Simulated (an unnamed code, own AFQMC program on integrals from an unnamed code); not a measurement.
# SbH (singlet): AFQMC on the coupled-cluster ladder at distance Sb1–H2 = 1.713 Å, def2-SVP, part 2 of 3

unnamed code, Gaussian basis, and an in-house AFQMC program on its integrals; all values are calculated; def2-SVP, frozen cores.

## 12. CCSDTQ on RHF

Contents of in.yaml:

```yaml
crystal:
  periodic: [false, false, false]
  atoms:
    - {symbol: Sb, position_ang: [0.000000, 0.000000, 0.000000]}
    - {symbol: H, position_ang: [0.000000, 0.000000, 1.713000]}
basis:
  gaussian: {orbitals: def2-SVP}
magnetization: {spin_polarized: false}
correlation: {method: ccsdtq, electrons: outside_noble_gas}
```

Command:

```sh
$ dft run in.yaml --threads 1 --pin off --events-out ev --progress --plain --max-ram 24576MiB --backend cuda --devices 0, --max-vram 18GiB
```

Output, shortened:

```text
Functional definition: HF
  name "HF"
  cite "Fock, Z. Phys. 61, 126 (1930) doi:10.1007/BF01340294"
  parent pbe
[...]
660 factors; integrals over basis functions are off by at most 2.5e-7 eV
[...]
mean field -6524.35034647 eV, -239.7654528693 hartree, gradient 7.9e-6 eV, S^2 0.000000; 2 other end points of the search recorded, 0 dependent functions left out; unrestricted orbitals would lower it
unrestricted determinant -6525.63921646 eV, -239.8128179676 hartree, S^2 1.0217
[...]
reference -6524.35034647 eV, -239.7654528693 hartree; 3, 3 occupied and 19, 19 virtual orbitals, 660 factors
second order -2.02354877 eV of doubles, -0.00000000 eV of singles
cycle   1  -2.43862971 eV  change   -4.2e-1 eV  update   6.6e-2
[...]
cycle  18  -3.01663748 eV  change    8.5e-8 eV  update   4.0e-7
WARN: these amplitudes may be one of several solutions (largest doubles amplitude 0.97, level shift 0.00 eV)
Total energy: -6527.36698395 eV, -239.8763122518 hartree
```

Run time: 22 s. Hardware: 1 × NVIDIA H100 80GB HBM3 with 1 thread of AMD EPYC 7R13 (Zen 3), shared host; peak host memory 1.5 GiB.

From the report: correlation -3.0166 eV; T1 0.010; largest double amplitude 0.97. The report flags that the cluster equations may have other roots.

## 13. Phaseless AFQMC, CISD trial on RHF

It reads the integrals that the CCSD(T) run on this determinant wrote.

Command:

```sh
$ afqmc ham --method phaseless --trial cisd --walkers 4000 --populations 20 --least-time 60 --time-step 0.005 --steps-per-block 50 --equilibration-blocks 28 --max-blocks 4000 --target-error 0.00015 --factor-cut 1e-05 --seed 85 --release-times 0.24,0.51,0.99,1.62,2.4 --release-step 0.03 --release-every 3 --taylor-order 6
```

Output:

```text
orbitals 22  electrons 3 3  factors 159 of 385
reference energy -239.76545196 Eh
CCSD correlation -0.10142617 Eh in 12 cycles, weight of the determinant in the CISD state 0.7855
energy of the start -239.866884 Eh
 block  time / (1/Eh)  mean weight  energy / Eh
     1     0.250  0.9999  -239.866187
     2     0.500  1.0000  -239.866217
     3     0.750  1.0001  -239.866459
     4     1.000  0.9999  -239.866830
     5     1.250  1.0000  -239.867223
     6     1.500  0.9999  -239.867543
     7     1.750  0.9998  -239.867852
     8     2.000  1.0000  -239.868026
     9     2.250  1.0001  -239.868073
    10     2.500  1.0000  -239.868202
    11     2.750  0.9999  -239.868153
    12     3.000  1.0000  -239.868394
    13     3.250  1.0000  -239.868553
    14     3.500  0.9999  -239.868511
    15     3.750  1.0001  -239.868600
    16     4.000  1.0000  -239.868938
    17     4.250  0.9999  -239.868849
    18     4.500  1.0000  -239.868723
    19     4.750  1.0001  -239.868868
    20     5.000  0.9999  -239.868995
    21     5.250  1.0001  -239.869134
    22     5.500  1.0001  -239.869073
    23     5.750  1.0001  -239.869115
    24     6.000  0.9999  -239.869495
    25     6.250  0.9999  -239.869654
    26     6.500  0.9998  -239.869415
    27     6.750  1.0000  -239.869405
    28     7.000  1.0000  -239.869387
    29     7.250  1.0002  -239.869782
    30     7.500  1.0000  -239.869344
    31     7.750  0.9999  -239.869494
    32     8.000  1.0000  -239.869347
    33     8.250  0.9999  -239.869703
    34     8.500  1.0000  -239.869552
    35     8.750  0.9997  -239.869448
    36     9.000  1.0001  -239.869555
    37     9.250  0.9999  -239.869557
    38     9.500  1.0001  -239.869902
    39     9.750  0.9999  -239.869984
    40    10.000  1.0000  -239.869828
    41    10.250  1.0000  -239.870157
    42    10.500  0.9999  -239.869791
    43    10.750  0.9998  -239.870150
    44    11.000  1.0002  -239.870065
    45    11.250  1.0001  -239.870435
    46    11.500  1.0000  -239.870637
    47    11.750  0.9998  -239.870383
    48    12.000  1.0001  -239.870306
    49    12.250  0.9997  -239.870246
    50    12.500  0.9999  -239.870058
    51    12.750  1.0000  -239.870292
    52    13.000  1.0000  -239.870441
    53    13.250  0.9999  -239.870424
    54    13.500  1.0002  -239.870590
    55    13.750  1.0001  -239.871038
    56    14.000  0.9999  -239.871438
    57    14.250  1.0002  -239.871268
    58    14.500  0.9999  -239.871068
    59    14.750  0.9999  -239.870863
    60    15.000  1.0000  -239.870907
    61    15.250  0.9997  -239.870736
    62    15.500  1.0001  -239.870472
    63    15.750  0.9999  -239.870840
    64    16.000  1.0001  -239.870827
    65    16.250  1.0000  -239.870746
    66    16.500  0.9998  -239.871114
    67    16.750  1.0002  -239.871771
    68    17.000  1.0001  -239.871947
    69    17.250  1.0001  -239.871463
    70    17.500  1.0001  -239.871910
    71    17.750  1.0002  -239.871588
    72    18.000  1.0000  -239.871984
    73    18.250  1.0002  -239.871569
    74    18.500  0.9999  -239.871808
    75    18.750  0.9999  -239.871832
    76    19.000  1.0003  -239.871859
    77    19.250  1.0000  -239.871976
    78    19.500  0.9999  -239.872112
error from the spread of 20 populations
released: time / (1/Eh)  energy / Eh  error  mean overlap
  0.24  -239.870775  0.000108  1.0002
  0.51  -239.870917  0.000101  0.9997
  0.99  -239.870918  0.000086  1.0006
  1.62  -239.871057  0.000121  0.9981
  2.40  -239.871204  0.000110  0.9962
energy -239.870652 +/- 0.000120 Eh
```

Hardware: 1 × NVIDIA H100 80GB HBM3 with 2 threads of AMD EPYC 7R13 (Zen 3), shared host.

Energy -6527.2130 ± 0.0033 eV. The run doesn't count as converged. Caveats: constraint bias not in the error; halves of the run differ.

## 14. Phaseless AFQMC, single-determinant trial on RHF

It reads the integrals that the CCSD(T) run on this determinant wrote.

Command:

```sh
$ afqmc ham --method phaseless --trial hf --walkers 4000 --populations 20 --least-time 40 --time-step 0.005 --steps-per-block 20 --equilibration-blocks 112 --max-blocks 4000 --target-error 0.0007499999999999999 --factor-cut 1e-05 --seed 7878 --taylor-order 6
```

Output:

```text
orbitals 22  electrons 3 3  factors 159 of 385
reference energy -239.76545196 Eh
CCSD correlation -0.10142617 Eh in 12 cycles, weight of the determinant in the CISD state 0.7855
energy of the start -239.765452 Eh
 block  time / (1/Eh)  mean weight  energy / Eh
     1     0.100  1.0003  -239.778515
     2     0.200  1.0004  -239.789227
     3     0.300  1.0005  -239.798051
     4     0.400  1.0002  -239.806405
     5     0.500  1.0006  -239.812335
     6     0.600  1.0005  -239.818262
     7     0.700  1.0004  -239.823062
     8     0.800  1.0004  -239.827391
     9     0.900  1.0002  -239.831096
    10     1.000  1.0003  -239.835681
    13     1.300  1.0002  -239.842761
    17     1.700  1.0000  -239.849531
    21     2.100  1.0000  -239.853467
    25     2.500  1.0002  -239.856156
    29     2.900  1.0000  -239.860029
    33     3.300  1.0001  -239.860115
    37     3.700  1.0000  -239.861743
    41     4.100  0.9999  -239.861756
    45     4.500  1.0000  -239.862808
    49     4.900  1.0000  -239.862991
    53     5.300  1.0000  -239.862378
    57     5.700  1.0001  -239.861198
    61     6.100  0.9999  -239.864081
    65     6.500  0.9999  -239.862035
    69     6.900  1.0000  -239.862849
    73     7.300  1.0000  -239.863619
    77     7.700  0.9999  -239.863285
    81     8.100  1.0000  -239.863493
    85     8.500  1.0000  -239.864104
    89     8.900  1.0001  -239.866617
    93     9.300  1.0000  -239.864295
    97     9.700  1.0000  -239.863319
   101    10.100  0.9998  -239.868411
   105    10.500  1.0001  -239.867916
   109    10.900  1.0000  -239.868581
   113    11.300  1.0000  -239.866216
   117    11.700  1.0001  -239.866038
   121    12.100  0.9999  -239.868075
   125    12.500  0.9998  -239.871190
   129    12.900  1.0001  -239.870506
   133    13.300  1.0000  -239.868904
   137    13.700  1.0000  -239.868676
   141    14.100  1.0000  -239.869112
   145    14.500  1.0000  -239.869464
   149    14.900  1.0000  -239.869213
   153    15.300  0.9998  -239.869031
   157    15.700  1.0000  -239.867317
   161    16.100  1.0000  -239.871861
   165    16.500  1.0001  -239.866419
   169    16.900  1.0002  -239.868245
   173    17.300  1.0001  -239.866833
   177    17.700  1.0001  -239.867065
   181    18.100  1.0000  -239.867036
   185    18.500  1.0002  -239.869020
   189    18.900  1.0001  -239.871017
error from the spread of 20 populations
energy -239.868676 +/- 0.000745 Eh
```

Energy -6527.1592 ± 0.0203 eV. Caveats: constraint bias not in the error.

## 15. Free-projection AFQMC, CISD trial on RHF

It reads the integrals that the CCSD(T) run on this determinant wrote.

Command:

```sh
$ afqmc ham --method free --trial cisd --walkers 4000 --time-step 0.03 --max-blocks 4000 --target-error 0.0003 --factor-cut 1e-05 --seed 3998 --times 0,0.3,0.6,1.2,1.8,2.4,3.6,4.8,6 --taylor-order 8
```

Output:

```text
orbitals 22  electrons 3 3  factors 159 of 385
reference energy -239.76545196 Eh
CCSD correlation -0.10142617 Eh in 12 cycles, weight of the determinant in the CISD state 0.7855
repeat  energy at the last time / Eh  error
    10  -239.873147  0.000301
    20  -239.873252  0.000182
    30  -239.873198  0.000141
time / (1/Eh)  energy / Eh  error  mean overlap
  0.00  -239.866875  0.000035  1.2748
  0.30  -239.869063  0.000034  1.2739
  0.60  -239.870302  0.000037  1.2747
  1.20  -239.871651  0.000056  1.2767
  1.80  -239.872168  0.000044  1.2808
  2.40  -239.872503  0.000039  1.2858
  3.60  -239.872824  0.000047  1.2938
  4.80  -239.872902  0.000103  1.3057
  6.00  -239.873144  0.000147  1.3099
energy -239.873144 +/- 0.000147 Eh
```

Energy -6527.2808 ± 0.0040 eV. Caveats: remainder of the start not in the error.

## 16. Phaseless AFQMC, CID trial on RHF (settings varied)

It reads the integrals that the CCSD(T) run on this determinant wrote.

Command:

```sh
$ afqmc ham --method phaseless --trial cid --walkers 10 --populations 1 --least-time 40 --time-step 0.04 --steps-per-block 50 --equilibration-blocks 2 --max-blocks 30 --target-error 0.00058 --factor-cut 0.001 --seed 3011 --taylor-order 6
```

Output:

```text
orbitals 22  electrons 3 3  factors 107 of 385
reference energy -239.76545196 Eh
CCSD correlation -0.10141984 Eh in 11 cycles, weight of the determinant in the CISD state 0.7848
energy of the start -239.866889 Eh
 block  time / (1/Eh)  mean weight  energy / Eh
     1     2.000  1.0007  -239.868939
     2     4.000  1.0022  -239.866737
     3     6.000  0.9938  -239.868996
     4     8.000  0.9791  -239.865662
     5    10.000  1.0406  -239.873506
     6    12.000  1.0160  -239.874794
     7    14.000  0.9910  -239.872956
     8    16.000  0.9960  -239.867568
     9    18.000  0.9870  -239.868512
    10    20.000  1.0228  -239.867743
    11    22.000  1.0026  -239.871059
    12    24.000  1.0120  -239.869441
    13    26.000  0.9987  -239.871516
    14    28.000  0.9919  -239.874483
    15    30.000  1.0121  -239.870546
    16    32.000  0.9945  -239.852939
    17    34.000  1.0143  -239.872589
    18    36.000  0.9882  -239.859196
    19    38.000  0.9834  -239.873481
    20    40.000  1.0160  -239.870028
    21    42.000  0.9801  -239.881554
    22    44.000  1.0171  -239.867677
    23    46.000  0.9928  -239.873588
    24    48.000  0.9385  -239.874604
    25    50.000  1.0188  -239.862118
    26    52.000  1.0042  -239.870928
    27    54.000  0.9748  -239.875902
    28    56.000  0.9760  -239.866308
    29    58.000  0.9965  -239.870196
    30    60.000  1.0347  -239.873005
    31    62.000  1.0129  -239.878517
    32    64.000  0.9927  -239.873625
blocks merged  error / Eh  count
     1  0.001015  30
     2  0.001002  15
energy -239.870429 +/- 0.001015 Eh
```

Hardware: 1 × NVIDIA H100 80GB HBM3 with 2 threads of AMD EPYC 7R13 (Zen 3), shared host.

Energy -6527.2069 ± 0.0276 eV. The run doesn't count as converged. Caveats: constraint bias not in the error; error not settled; error above the target.

## 17. UHF

Contents of in.yaml:

```yaml
crystal:
  periodic: [false, false, false]
  atoms:
    - {symbol: Sb, position_ang: [0.000000, 0.000000, 0.000000]}
    - {symbol: H, position_ang: [0.000000, 0.000000, 1.713000]}
basis:
  gaussian: {orbitals: def2-SVP}
magnetization: {spin_polarized: true, initial_magnetization: 0}
hamiltonian: {xc: hf}
output: {orbitals: {seedname: orbitals}}
```

Command:

```sh
$ dft run in.yaml --threads 1 --pin off --events-out ev --progress --plain --max-ram 24576MiB --backend cuda --devices 0, --max-vram 18GiB
```

Output, shortened:

```text
Functional definition: HF
  name "HF"
  cite "Fock, Z. Phys. 61, 126 (1930) doi:10.1007/BF01340294"
  parent pbe
[...]
385 factors; integrals over basis functions are off by at most 5.9e-4 eV
[...]
mean field -6525.63918968 eV, -239.8128169836 hartree, gradient 4.5e-6 eV, S^2 1.021721; 2 other end points of the search recorded, 0 dependent functions left out
reference -6525.63918968 eV, -239.8128169836 hartree; 12, 12 occupied and 19, 19 virtual orbitals, 385 factors
Total energy: -6525.63918968 eV, -239.8128169836 hartree
```

It took 20 s on 1 × NVIDIA H100 80GB HBM3 with 1 thread of AMD EPYC 7R13 (Zen 3), shared host; peak host memory 1.5 GiB.

From the report: ⟨S²⟩ of the determinant 1.022 (pure singlet: 0.00). The determinant is far from a pure spin state, so its energy mixes those of several spin states (harmless only where they are near-degenerate, as at dissociation).

## 18. CCSD(T) on UHF

in.yaml: that of step 17 with these lines changed.

```diff
@@ -8,3 +8,2 @@
 magnetization: {spin_polarized: true, initial_magnetization: 0}
-hamiltonian: {xc: hf}
-output: {orbitals: {seedname: orbitals}}
+correlation: {method: ccsd_t, electrons: outside_noble_gas, hamiltonian_folder: ham}
```

Launched as before.

Output, shortened:

```text
Functional definition: HF
  name "HF"
  cite "Fock, Z. Phys. 61, 126 (1930) doi:10.1007/BF01340294"
  parent pbe
[...]
385 factors; integrals over basis functions are off by at most 5.9e-4 eV
[...]
mean field -6525.63918968 eV, -239.8128169836 hartree, gradient 2.4e-6 eV, S^2 1.021721; 8 other end points of the search recorded, 0 dependent functions left out
determinant -6525.63918968 eV, -239.8128169836 hartree, with singles and doubles -6527.99465850 eV, -239.8993788662 hartree
[...]
second order -1.69438085 eV of doubles, -0.00000000 eV of singles
cycle   1  -2.35662179 eV  change   -1.2e-3 eV  update   2.5e-3
[...]
cycle   9  -2.36255819 eV  change   -5.4e-8 eV  update   2.0e-6
perturbative correction -0.13810355 eV, -0.0050752117 hartree
WARN: the results are in doubt because among natural orbitals full CI differs from the method by +0.824 eV
Total energy: -6528.13985141 eV, -239.9047146072 hartree
In doubt: among natural orbitals full CI differs from the method by +0.824 eV
```

It took 20 s on 1 × NVIDIA H100 80GB HBM3 with 1 thread of AMD EPYC 7R13 (Zen 3), shared host; peak host memory 1.5 GiB.

From the report: ⟨S²⟩ of the determinant 1.022 (pure singlet: 0.00); correlation -2.5007 eV; T1 0.011; largest double amplitude 0.33. The determinant is far from a pure spin state, so its energy mixes those of several spin states (harmless only where they are near-degenerate, as at dissociation). Mind the lines of doubt at the end of the log.

This run also writes the integrals to the folder ham.

(Continued in part 3 of 3.)
